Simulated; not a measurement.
# Zr(001) (P6_3/mmc bulk, slab 15 Å thick): relaxation and tunnelling images

Aim: relax Zr(001) (P6_3/mmc bulk, slab 15 Å thick), then simulate its STM images at several biases.

Program: an electronic-structure code. Level of theory: DFT LDA, scalar-relativistic, plane waves, PAW. These are calculated values, not measurements.

### 1 The system as given

Symmetry: P-6m2, No. 187, hexagonal system. Conventional cell: a = 3.232 Å, b = 3.232 Å, c = 33.441 Å, α = 90.00°, β = 90.00°, γ = 120.00°. Zr (site symmetry 3m) is surrounded by 9 Zr at 3.18 to 3.23 Å. Zr (site symmetry 3m) has 12 Zr at 3.18 to 3.23 Å as nearest neighbours. Zr (site symmetry -6m2) has 12 Zr at 3.18 to 3.23 Å as nearest neighbours.

Structure file:

```cif
data_structure
_symmetry_space_group_name_H-M 'P 1'
_symmetry_Int_Tables_number 1
_cell_length_a 3.2320
_cell_length_b 3.2320
_cell_length_c 33.4410
_cell_angle_alpha 90.000
_cell_angle_beta 90.000
_cell_angle_gamma 120.000
_cell_volume 302.52
loop_
_atom_site_label
_atom_site_type_symbol
_atom_site_fract_x
_atom_site_fract_y
_atom_site_fract_z
_atom_site_occupancy
Zr1 Zr 0.66667 0.33333 0.26913 1
Zr2 Zr 0.33333 0.66667 0.34609 1
Zr3 Zr 0.66667 0.33333 0.42304 1
Zr4 Zr 0.33333 0.66667 0.50000 1
Zr5 Zr 0.66667 0.33333 0.57696 1
Zr6 Zr 0.33333 0.66667 0.65391 1
Zr7 Zr 0.66667 0.33333 0.73087 1
```

Slab cut from the bulk at the bulk's listed lattice constants, lower half held.

### 2 Relaxing the atoms

File input.yaml:

```yaml
crystal:
  lattice:
    - [3.23199822, 0.0, 0.0]
    - [-1.61599911, 2.79899257, 0.0]
    - [0.0, 0.0, 33.4409998538]
  atoms:
    - { symbol: Zr, position: [0.66666667, 0.33333333, 0.269130709] }
    - { symbol: Zr, position: [0.33333333, 0.66666667, 0.3460871393] }
    - { symbol: Zr, position: [0.66666667, 0.33333333, 0.4230435697] }
    - { symbol: Zr, position: [0.33333333, 0.66666667, 0.5] }
    - { symbol: Zr, position: [0.66666667, 0.33333333, 0.5769564303] }
    - { symbol: Zr, position: [0.33333333, 0.66666667, 0.6539128607] }
    - { symbol: Zr, position: [0.66666667, 0.33333333, 0.730869291] }
basis:
  ecutwfc: 420.0
  fft_grid_basis: typed
kpoints:
  mp_grid: { grid: [9, 9, 1] }
hamiltonian:
  xc: lda
  pseudopotentials: { kind: paw }
scf:
  occupations: { method: gaussian, width: 0.1 }
output:
  forces: true
  eigenvalues: true
efield:
  axis: 3
  dipole_correction: true
  ramp_width: 0.04
relax:
  adjacent_minimum: "off"
  f_tol: 0.04
  max_steps: 40
  constraints: [{ sites: [0, 1, 2] }]
```

Command:

```bash
$ dft run input.yaml --threads 1 --pin off --max-ram 2211MiB --backend cpu --events-out ev --progress --plain --runs-dir out
```

Output:

```text
Warning: RAYON_NUM_THREADS=1 ignored (pool sized by the plan → 1); use --threads N
Engine: dft, aarch64-unknown-linux-gnu
Pseudopotentials: kind: paw
Pseudopotential: Zr, paw, valence charge 12, recommended cutoff 420 eV (normal), Zr.paw
Functional definition: SPW92
  exchange = slater_x
  correlation = pw_c
Crystal: 7 atoms, lattice volume = 302.519 Å³
Basis set: ecut = 420 eV, 6027 PW (Γ)
Bands: 51, of which v1, the nominal top of the filled ones, is band 42 counted from 1 (41 counted from 0)
Symmetry: 6 space group operations
k-points: 12 of 81 (time reversal used)
Non-local potential: Zr, projectors of the file, l = 0: 3, l = 1: 2, l = 2: 2, l = 3: 2
PAW form: soft (Blöchl's): semilocal exchange-correlation on the pseudo side does not see the compensation charge
PAW frozen core: Zr, regenerated for the run's functional, and the local potential with it (the file was generated under x = pbe(κ = 0.804, μ = 0.2195149727645171), c = pbe(β = 0.06672455060314922))
PAW one-centre angular grid: Zr, 590 points (default); XC on 64 Gauss nodes
Initial density: superposition of atomic densities (neutral atoms: chi_scale 0, normalization atom), corrected by the library's trained network
Initial wavefunctions: pseudopotential atomic-orbital guess
Functional: x = slater, c = lda
SCF iter   1: F=—  HF=-28539.909240 eV  |F-HF|=—  |Δ(HF+E_count)|=         —  Δρ=6.40e-3  dr2=3.17e0  ethr=1.77e-3  p=-0.000 e·Å  D=-1.55e-13 V/Å  ΔV_dip=0.00 eV  dr2_dipole=2.96e-5  V_vac-E_F(+/−)=4.38/4.38 eV  ⟨swp⟩=7.8  Hψ=2626  notcnv=0
efield: sawtooth ramp at fractional position 0.9800 (placed from the atoms, in the widest stretch of the axis that holds none; the zero of the levels goes with the place), width 0.0400; the density the first Hamiltonian is built on has a dipole p = -0.000 e·Å; the dipole correction subtracts the counter field D = -1.55e-13 V/Å, which shifts the + side's vacuum level by +0.00 eV against the − side's; the planar-averaged density in the ramp window peaks in size at 2.2e-5 e/Å³
preconditioner: auto → LDOS  [metal: Δε(μ)=0.030 eV  Ē_g=2.385 eV  σ=0.100 eV  W_gap=0.17  n_scr=22 (ndim 8)  ℏωp=11.3 eV  f_vac=0.409  D(μ)=13.07/eV (n_scr^D=130)  β→1.0]
SCF iter   2: F=—  HF=-28539.880187 eV  |F-HF|=—  |Δ(HF+E_count)|=   2.91e-2  Δρ=1.51e-3  dr2=8.48e-2  ethr=1.77e-3  p=-0.000 e·Å  D=-1.29e-6 V/Å  ΔV_dip=0.00 eV  dr2_dipole=2.91e-8  V_vac-E_F(+/−)=4.37/4.37 eV  ⟨swp⟩=1.0  Hψ=708  notcnv=0
SCF iter   3: F=—  HF=-28539.880239 eV  |F-HF|=—  |Δ(HF+E_count)|=   5.24e-5  Δρ=6.24e-4  dr2=1.49e-2  ethr=1.01e-4  p=0.000 e·Å  D=6.94e-7 V/Å  ΔV_dip=-0.00 eV  dr2_dipole=8.04e-7  V_vac-E_F(+/−)=4.39/4.39 eV  ⟨swp⟩=1.3  Hψ=603  notcnv=0  defer=2
SCF iter   4: F=—  HF=-28539.879582 eV  |F-HF|=—  |Δ(HF+E_count)|=   6.58e-4  Δρ=1.44e-4  dr2=2.13e-4  ethr=1.78e-5  p=0.000 e·Å  D=3.35e-7 V/Å  ΔV_dip=-0.00 eV  dr2_dipole=4.16e-7  V_vac-E_F(+/−)=4.39/4.39 eV  ⟨swp⟩=1.6  Hψ=633  notcnv=0  defer=2
iter 5 did not close the SCF: its close was put off for the readings that it lacked (scf_convergence_deferred on its scf_iter line)
SCF iter   5: F=-28539.879620 eV  HF=-28539.879626 eV  |F-HF|=6.53e-6  |Δ(HF+E_count)|=   4.45e-5  Δρ=5.01e-5  dr2=2.04e-5  ethr=2.53e-7  p=-0.000 e·Å  D=-1.52e-6 V/Å  ΔV_dip=0.00 eV  dr2_dipole=5.34e-9  V_vac-E_F(+/−)=4.40/4.40 eV  ⟨swp⟩=2.4  Hψ=800  notcnv=0  defer=2
SCF iter   6: F=-28539.879624 eV  HF=-28539.879631 eV  |F-HF|=6.24e-6  |Δ(HF+E_count)|=   4.65e-6  Δρ=2.21e-5  dr2=8.09e-6  ethr=2.43e-8  p=-0.000 e·Å  D=-4.29e-7 V/Å  ΔV_dip=0.00 eV  dr2_dipole=2.28e-9  V_vac-E_F(+/−)=4.41/4.41 eV  ⟨swp⟩=13.9  Hψ=2877  notcnv=0
SCF 1 converged in 6 iterations: F = -28539.879624 eV  dr2 = 8.09e-6
relax step   1: F+E_penalty+E_count = -28539.87962445 eV  Δ(F+E_penalty+E_count) = +0.000e0 eV  max|allowed force component| = 8.320e-1 eV/Å  Δτ_max = 0.0000 Å  (6 SCF iters, dr2 threshold 4.00e-5 eV, accepted)
Initial density: handed on by an earlier stage of this run
Initial wavefunctions: those handed on with the density
iter 1 solved again at ethr=1.79e-3 eV; its pass at ethr=3.10e-3 eV (dr2=1.50e0 eV) is discarded
SCF iter   1: F=—  HF=-28540.079768 eV  |F-HF|=—  |Δ(HF+E_count)|=         —  Δρ=6.99e-3  dr2=1.93e0  ethr=1.79e-3  p=-0.000 e·Å  D=-4.24e-7 V/Å  ΔV_dip=0.00 eV  dr2_dipole=2.13e-1  V_vac-E_F(+/−)=4.43/4.43 eV  ⟨swp⟩=1.2  Hψ=2011  notcnv=0  defer=14
efield: sawtooth ramp at fractional position 0.9800 (handed on by an earlier solve), width 0.0400; the density the first Hamiltonian is built on has a dipole p = -0.000 e·Å; the dipole correction subtracts the counter field D = -4.24e-7 V/Å, which shifts the + side's vacuum level by +0.00 eV against the − side's; the planar-averaged density in the ramp window peaks in size at 3.7e-7 e/Å³
preconditioner: auto → LDOS  [metal: Δε(μ)=0.015 eV  Ē_g=2.425 eV  σ=0.100 eV  W_gap=0.09  n_scr=22 (ndim 8)  ℏωp=11.3 eV  f_vac=0.417  D(μ)=11.67/eV (n_scr^D=118)  β→1.0]
SCF iter   2: F=—  HF=-28539.989664 eV  |F-HF|=—  |Δ(HF+E_count)|=   9.01e-2  Δρ=3.63e-3  dr2=1.55e-1  ethr=1.79e-3  p=0.011 e·Å  D=6.65e-3 V/Å  ΔV_dip=-0.22 eV  dr2_dipole=6.89e-2  V_vac-E_F(+/−)=4.20/4.42 eV  ⟨swp⟩=2.9  Hψ=868  notcnv=0  defer=14
SCF iter   3: F=—  HF=-28539.980304 eV  |F-HF|=—  |Δ(HF+E_count)|=   9.36e-3  Δρ=1.99e-3  dr2=4.55e-2  ethr=1.85e-4  p=0.006 e·Å  D=3.56e-3 V/Å  ΔV_dip=-0.12 eV  dr2_dipole=6.37e-5  V_vac-E_F(+/−)=4.29/4.41 eV  ⟨swp⟩=2.1  Hψ=1159  notcnv=0  defer=15
SCF iter   4: F=—  HF=-28539.972746 eV  |F-HF|=—  |Δ(HF+E_count)|=   7.56e-3  Δρ=5.54e-4  dr2=8.82e-3  ethr=5.41e-5  p=0.006 e·Å  D=3.47e-3 V/Å  ΔV_dip=-0.12 eV  dr2_dipole=1.81e-3  V_vac-E_F(+/−)=4.29/4.41 eV  ⟨swp⟩=2.0  Hψ=922  notcnv=0  defer=15
SCF iter   5: F=—  HF=-28539.971802 eV  |F-HF|=—  |Δ(HF+E_count)|=   9.44e-4  Δρ=1.68e-4  dr2=8.73e-4  ethr=1.05e-5  p=0.005 e·Å  D=3.22e-3 V/Å  ΔV_dip=-0.11 eV  dr2_dipole=4.34e-4  V_vac-E_F(+/−)=4.30/4.41 eV  ⟨swp⟩=1.8  Hψ=644  notcnv=0  defer=15
SCF iter   6: F=-28539.971727 eV  HF=-28539.971739 eV  |F-HF|=1.16e-5  |Δ(HF+E_count)|=   6.26e-5  Δρ=4.13e-5  dr2=1.69e-5  ethr=5.15e-8  p=0.005 e·Å  D=2.90e-3 V/Å  ΔV_dip=-0.10 eV  dr2_dipole=7.93e-7  V_vac-E_F(+/−)=4.31/4.41 eV  ⟨swp⟩=12.4  Hψ=3355  notcnv=0
SCF 2 converged in 6 iterations: F = -28539.971727 eV  dr2 = 1.69e-5
relax step   2: F+E_penalty+E_count = -28539.97172740 eV  Δ(F+E_penalty+E_count) = -9.210e-2 eV  max|allowed force component| = 3.305e-1 eV/Å  Δτ_max = 0.1947 Å  (6 SCF iters, dr2 threshold 4.33e-5 eV, accepted)
SCF iter   1: F=—  HF=-28540.136211 eV  |F-HF|=—  |Δ(HF+E_count)|=         —  Δρ=8.85e-3  dr2=8.41e0  ethr=3.10e-3  p=0.005 e·Å  D=2.90e-3 V/Å  ΔV_dip=-0.10 eV  dr2_dipole=3.05e0  V_vac-E_F(+/−)=4.31/4.41 eV  ⟨swp⟩=4.5  Hψ=1472  notcnv=0  defer=4
efield: sawtooth ramp at fractional position 0.9800 (handed on by an earlier solve), width 0.0400; the density the first Hamiltonian is built on has a dipole p = 0.005 e·Å; the dipole correction subtracts the counter field D = 2.90e-3 V/Å, which shifts the + side's vacuum level by -0.10 eV against the − side's; the planar-averaged density in the ramp window peaks in size at 2.1e-7 e/Å³
preconditioner: auto → LDOS  [metal: Δε(μ)=0.025 eV  Ē_g=2.445 eV  σ=0.100 eV  W_gap=0.14  n_scr=22 (ndim 8)  ℏωp=11.3 eV  f_vac=0.422  D(μ)=12.52/eV (n_scr^D=130)  β→1.0]
SCF iter   2: F=—  HF=-28540.015719 eV  |F-HF|=—  |Δ(HF+E_count)|=   1.20e-1  Δρ=2.42e-3  dr2=3.17e-1  ethr=3.10e-3  p=0.011 e·Å  D=6.48e-3 V/Å  ΔV_dip=-0.22 eV  dr2_dipole=1.66e-1  V_vac-E_F(+/−)=4.22/4.44 eV  ⟨swp⟩=1.2  Hψ=711  notcnv=0  defer=4
SCF iter   3: F=—  HF=-28540.011597 eV  |F-HF|=—  |Δ(HF+E_count)|=   4.12e-3  Δρ=8.86e-4  dr2=2.58e-2  ethr=3.77e-4  p=0.006 e·Å  D=3.38e-3 V/Å  ΔV_dip=-0.11 eV  dr2_dipole=2.93e-3  V_vac-E_F(+/−)=4.30/4.41 eV  ⟨swp⟩=1.3  Hψ=605  notcnv=0  defer=15
SCF iter   4: F=—  HF=-28540.010597 eV  |F-HF|=—  |Δ(HF+E_count)|=   1.00e-3  Δρ=3.47e-4  dr2=4.31e-3  ethr=3.07e-5  p=0.004 e·Å  D=2.37e-3 V/Å  ΔV_dip=-0.08 eV  dr2_dipole=4.71e-4  V_vac-E_F(+/−)=4.33/4.41 eV  ⟨swp⟩=2.1  Hψ=692  notcnv=0  defer=15
SCF iter   5: F=—  HF=-28540.010094 eV  |F-HF|=—  |Δ(HF+E_count)|=   5.04e-4  Δρ=8.67e-5  dr2=2.01e-4  ethr=5.13e-6  p=0.003 e·Å  D=1.89e-3 V/Å  ΔV_dip=-0.06 eV  dr2_dipole=9.82e-5  V_vac-E_F(+/−)=4.34/4.40 eV  ⟨swp⟩=1.8  Hψ=694  notcnv=0  defer=14
SCF iter   6: F=—  HF=-28540.010091 eV  |F-HF|=—  |Δ(HF+E_count)|=   3.01e-6  Δρ=3.32e-5  dr2=1.04e-5  ethr=2.39e-7  p=0.003 e·Å  D=1.54e-3 V/Å  ΔV_dip=-0.05 eV  dr2_dipole=1.96e-7  V_vac-E_F(+/−)=4.35/4.40 eV  ⟨swp⟩=2.2  Hψ=784  notcnv=0  defer=14
SCF iter   7: F=—  HF=-28540.010092 eV  |F-HF|=—  |Δ(HF+E_count)|=   1.09e-6  Δρ=1.35e-5  dr2=1.50e-5  ethr=8.13e-9  p=0.002 e·Å  D=1.33e-3 V/Å  ΔV_dip=-0.04 eV  dr2_dipole=1.12e-5  V_vac-E_F(+/−)=4.36/4.40 eV  ⟨swp⟩=11.9  Hψ=2746  notcnv=0
SCF iter   8: F=-28540.010090 eV  HF=-28540.010092 eV  |F-HF|=1.66e-6  |Δ(HF+E_count)|=   3.79e-8  Δρ=5.08e-6  dr2=1.12e-6  ethr=8.13e-9  p=0.002 e·Å  D=1.26e-3 V/Å  ΔV_dip=-0.04 eV  dr2_dipole=6.76e-7  V_vac-E_F(+/−)=4.36/4.40 eV  ⟨swp⟩=2.4  Hψ=1735  notcnv=0
SCF 3 converged in 8 iterations: F = -28540.010090 eV  dr2 = 1.12e-6
relax step   3: F+E_penalty+E_count = -28540.01008994 eV  Δ(F+E_penalty+E_count) = -3.836e-2 eV  max|allowed force component| = 5.787e-2 eV/Å  Δτ_max = 0.1922 Å  (8 SCF iters, dr2 threshold 6.83e-6 eV, accepted)
iter 1 solved again at ethr=1.89e-3 eV; its pass at ethr=3.10e-3 eV (dr2=1.59e0 eV) is discarded
SCF iter   1: F=—  HF=-28540.033058 eV  |F-HF|=—  |Δ(HF+E_count)|=         —  Δρ=3.55e-3  dr2=1.32e0  ethr=1.89e-3  p=0.002 e·Å  D=1.26e-3 V/Å  ΔV_dip=-0.04 eV  dr2_dipole=5.81e-1  V_vac-E_F(+/−)=4.36/4.40 eV  ⟨swp⟩=1.0  Hψ=1800  notcnv=0  defer=17
efield: sawtooth ramp at fractional position 0.9800 (handed on by an earlier solve), width 0.0400; the density the first Hamiltonian is built on has a dipole p = 0.002 e·Å; the dipole correction subtracts the counter field D = 1.26e-3 V/Å, which shifts the + side's vacuum level by -0.04 eV against the − side's; the planar-averaged density in the ramp window peaks in size at 2.4e-7 e/Å³
preconditioner: auto → LDOS  [metal: Δε(μ)=0.027 eV  Ē_g=2.449 eV  σ=0.100 eV  W_gap=0.15  n_scr=22 (ndim 8)  ℏωp=11.3 eV  f_vac=0.424  D(μ)=12.21/eV (n_scr^D=130)  β→1.0]
SCF iter   2: F=—  HF=-28540.015185 eV  |F-HF|=—  |Δ(HF+E_count)|=   1.79e-2  Δρ=1.06e-3  dr2=4.95e-2  ethr=1.57e-3  p=0.005 e·Å  D=2.87e-3 V/Å  ΔV_dip=-0.10 eV  dr2_dipole=3.59e-3  V_vac-E_F(+/−)=4.32/4.41 eV  ⟨swp⟩=1.0  Hψ=595  notcnv=0  defer=17
SCF iter   3: F=—  HF=-28540.014713 eV  |F-HF|=—  |Δ(HF+E_count)|=   4.72e-4  Δρ=6.19e-4  dr2=5.53e-3  ethr=5.89e-5  p=0.003 e·Å  D=1.87e-3 V/Å  ΔV_dip=-0.06 eV  dr2_dipole=1.09e-6  V_vac-E_F(+/−)=4.34/4.41 eV  ⟨swp⟩=1.9  Hψ=677  notcnv=0  defer=17
SCF iter   4: F=—  HF=-28540.014060 eV  |F-HF|=—  |Δ(HF+E_count)|=   6.53e-4  Δρ=1.51e-4  dr2=7.01e-4  ethr=6.58e-6  p=0.003 e·Å  D=1.81e-3 V/Å  ΔV_dip=-0.06 eV  dr2_dipole=1.05e-4  V_vac-E_F(+/−)=4.34/4.40 eV  ⟨swp⟩=2.0  Hψ=987  notcnv=0  defer=17
SCF iter   5: F=—  HF=-28540.014032 eV  |F-HF|=—  |Δ(HF+E_count)|=   2.72e-5  Δρ=5.00e-5  dr2=7.60e-5  ethr=8.34e-7  p=0.003 e·Å  D=1.50e-3 V/Å  ΔV_dip=-0.05 eV  dr2_dipole=8.27e-6  V_vac-E_F(+/−)=4.35/4.40 eV  ⟨swp⟩=1.9  Hψ=716  notcnv=0  defer=17
SCF iter   6: F=—  HF=-28540.013708 eV  |F-HF|=—  |Δ(HF+E_count)|=   3.25e-4  Δρ=1.75e-5  dr2=4.31e-6  ethr=9.04e-8  p=0.002 e·Å  D=1.36e-3 V/Å  ΔV_dip=-0.05 eV  dr2_dipole=9.27e-7  V_vac-E_F(+/−)=4.36/4.40 eV  ⟨swp⟩=2.0  Hψ=656  notcnv=0  defer=17
SCF iter   7: F=—  HF=-28540.013708 eV  |F-HF|=—  |Δ(HF+E_count)|=   6.61e-7  Δρ=7.02e-6  dr2=5.95e-7  ethr=5.13e-9  p=0.002 e·Å  D=1.25e-3 V/Å  ΔV_dip=-0.04 eV  dr2_dipole=5.70e-8  V_vac-E_F(+/−)=4.36/4.40 eV  ⟨swp⟩=2.2  Hψ=800  notcnv=0  defer=17
SCF iter   8: F=-28540.013708 eV  HF=-28540.013708 eV  |F-HF|=6.12e-8  |Δ(HF+E_count)|=   2.72e-8  Δρ=2.12e-6  dr2=7.67e-8  ethr=1.19e-10  p=0.002 e·Å  D=1.19e-3 V/Å  ΔV_dip=-0.04 eV  dr2_dipole=3.53e-9  V_vac-E_F(+/−)=4.36/4.40 eV  ⟨swp⟩=13.2  Hψ=2868  notcnv=0
SCF 4 converged in 8 iterations: F = -28540.013708 eV  dr2 = 7.67e-8
relax step   4: F+E_penalty+E_count = -28540.01370818 eV  Δ(F+E_penalty+E_count) = -3.618e-3 eV  max|allowed force component| = 3.137e-3 eV/Å  Δτ_max = 0.0737 Å  (8 SCF iters, accepted)
SCF converged after 8 iterations
Free energy (F): -28540.013708 eV
Harris-Foulkes:  -28540.013708 eV  (|F-HF|=6.12e-8)
Internal energy: -28539.954811 eV  (E = F + TS)
E sigma→0 (E₀):  -28539.984260 eV
Entropy (-TS):   -0.058897 eV (-8.414 meV/atom)
Fermi energy:    5.457253 eV
Dipole field:    D = 0.001256 V/Å  (p = 0.002099 e·Å, saw-weighted, corrected)
Work function:   Φ+ = 4.3633 eV   Φ− = 4.4052 eV
Levels:          The Fermi level and band energies are counted from a zero that moves with the ramp; work functions are not
--- Per-component energies (eV) ---
  E_band       = -1390.855737
  E_kinetic    = 2329.577130
  E_local      = -94533.955404  (includes V_loc(G=0)·N_el)
  E_nonlocal   = 596.000220
  E_hartree    = 46066.716727
  E_xc         = -1118.815930
  E_vxc        = -1328.417877  (∫ρ·V_xc dr)
  E_paw        = -19945.884623  (= ΣΔE_a)
  E_vpaw       = -587.580840  (= ΣTr[D̂ρ^β])
  E_aug_tail   = 0.000161  (compensation charges beyond the density's cutoff)
  E_efield     = 0.000001  (sawtooth field / dipole correction)
  E_vefield    = 0.013617  (∫n·V_field dr)
  E_ewald      = 38063.814100
  E_core_change = 2.592806  (= ΣΔE_core)
  E_smearing   = -0.058897  (= −TS)
  E_closure    = -0.000000  (closes the sum)
  Σ components = -28540.013708   (vs F -28540.013708, Δ=0.00e0)
--- Forces (eV/Å), atoms counted from 1 ---
  atom   1  Zr     0.00000000     0.00000000     0.83351006
  atom   2  Zr     0.00000000    -0.00000000    -0.60849686
  atom   3  Zr     0.00000000     0.00000000    -0.21851404
  atom   4  Zr    -0.00000000    -0.00000000    -0.00198058
  atom   5  Zr    -0.00000000     0.00000000     0.00039481
  atom   6  Zr     0.00000000    -0.00000000    -0.00313745
  atom   7  Zr     0.00000000     0.00000000    -0.00293658
  max |Σ_I F_I| component: 1.16e-3 eV/Å
--- Band table (eV; the first three rows and the last of 12) ---
  k-point 0: bands = ["-43.4687", "-43.3902", "-43.2027", "-43.1428", "-43.0918", "-43.0470", "-42.9790", "-21.8680", "-21.7946", "-21.6833", "-21.3985", "-21.1349", "-21.1349", "-21.1331", "-21.0763", "-21.0763", "-20.9081", "-20.9081", "-20.8919", "-20.8528", "-20.8528", "-20.8056", "-20.8056", "-20.7651", "-20.7651", "-20.7314", "-20.7080", "-20.7080", "-0.0897", "0.3466", "0.9115", "1.5596", "2.0523", "2.3019", "2.3632", "5.2725", "5.3331", "5.8342", "5.8846", "5.9793", "5.9793", "6.0316", "6.0316", "6.1439", "6.1439", "6.1984", "6.2335", "6.2335", "6.3585", "6.3585", "6.3955"]
  k-point 1: bands = ["-43.4585", "-43.3788", "-43.1887", "-43.1317", "-43.0823", "-43.0404", "-42.9722", "-21.8341", "-21.7695", "-21.6693", "-21.4099", "-21.2322", "-21.1891", "-21.1546", "-21.1256", "-21.0984", "-20.9843", "-20.9497", "-20.9349", "-20.9131", "-20.8742", "-20.8535", "-20.8240", "-20.8238", "-20.7781", "-20.7701", "-20.7321", "-20.7207", "0.2515", "0.6741", "1.2275", "1.8711", "2.3775", "2.6215", "2.6808", "4.9851", "5.2065", "5.3065", "5.5194", "5.5974", "5.7116", "5.7760", "5.9359", "5.9905", "6.2131", "6.2371", "6.2597", "6.3791", "6.4166", "6.4389", "6.4878"]
  k-point 2: bands = ["-43.4327", "-43.3498", "-43.1520", "-43.1031", "-43.0582", "-43.0248", "-42.9552", "-21.7544", "-21.7063", "-21.6413", "-21.4858", "-21.4335", "-21.3816", "-21.2518", "-21.2043", "-21.1744", "-21.1537", "-21.1038", "-21.0708", "-20.9995", "-20.9827", "-20.9274", "-20.9099", "-20.8699", "-20.8322", "-20.8130", "-20.7725", "-20.7540", "1.1438", "1.5010", "1.9795", "2.5555", "3.0717", "3.2702", "3.3635", "4.3798", "4.5172", "4.7668", "4.8360", "4.9840", "5.0011", "5.3461", "5.3794", "5.7553", "5.8927", "6.1692", "6.2821", "6.4970", "6.5009", "6.5967", "6.6942"]
  k-point 11: bands = ["-43.3699", "-43.2794", "-43.0457", "-43.0295", "-43.0115", "-42.9942", "-42.9165", "-21.6704", "-21.6541", "-21.6411", "-21.6239", "-21.6053", "-21.6021", "-21.5376", "-21.5202", "-21.4753", "-21.3601", "-21.3591", "-21.3085", "-21.2704", "-21.1803", "-21.1773", "-21.1082", "-21.1047", "-21.0057", "-20.9748", "-20.8932", "-20.8708", "3.2931", "3.5871", "3.9031", "3.9161", "3.9638", "3.9676", "4.0061", "4.0813", "4.1691", "4.2685", "4.3402", "4.5644", "4.6751", "5.4597", "5.4916", "5.5167", "5.5569", "5.5724", "5.6029", "5.6642", "5.7046", "5.7837", "7.2547"]
--- Relaxed structure (4 steps of the walk, 4 accepted, 0 SCFs on fresh bases) ---
  F+E_penalty+E_count = -28540.01370818 eV   max|allowed force component| = 3.137e-3 eV/Å
  atoms:
    - { symbol: Zr, position: [0.6666666666666667, 0.3333333333333333, 0.26913070899999997] }
    - { symbol: Zr, position: [0.3333333333333333, 0.6666666666666666, 0.34608713929999996] }
    - { symbol: Zr, position: [0.6666666666666667, 0.3333333333333333, 0.42304356969999996] }
    - { symbol: Zr, position: [0.3333333333333333, 0.6666666666666666, 0.4973909024477131] }
    - { symbol: Zr, position: [0.6666666666666667, 0.3333333333333333, 0.5717871811027945] }
    - { symbol: Zr, position: [0.3333333333333333, 0.6666666666666666, 0.64754840259541] }
    - { symbol: Zr, position: [0.6666666666666667, 0.3333333333333333, 0.7179915481044092] }
```

It took 95 s on 1 thread of Arm Neoverse V1, shared host; peak memory 0.47 GiB.

The steps of the relaxation:

```csv
step,E - E(step 1) (eV/cell),largest force component (eV/Å)
1,0.0000,0.8320
2,-0.0921,0.3305
3,-0.1305,0.0579
4,-0.1341,0.0031
```

Step 1 is the start.

The cell repeats along c, and a dipole correction in the vacuum removes the field between the copies.

Atoms 1, 2, 3, counted from 1, stay fixed.

From the log: work function 4.36 eV (top face), 4.41 eV (bottom face).

[end of part 1 of 2]
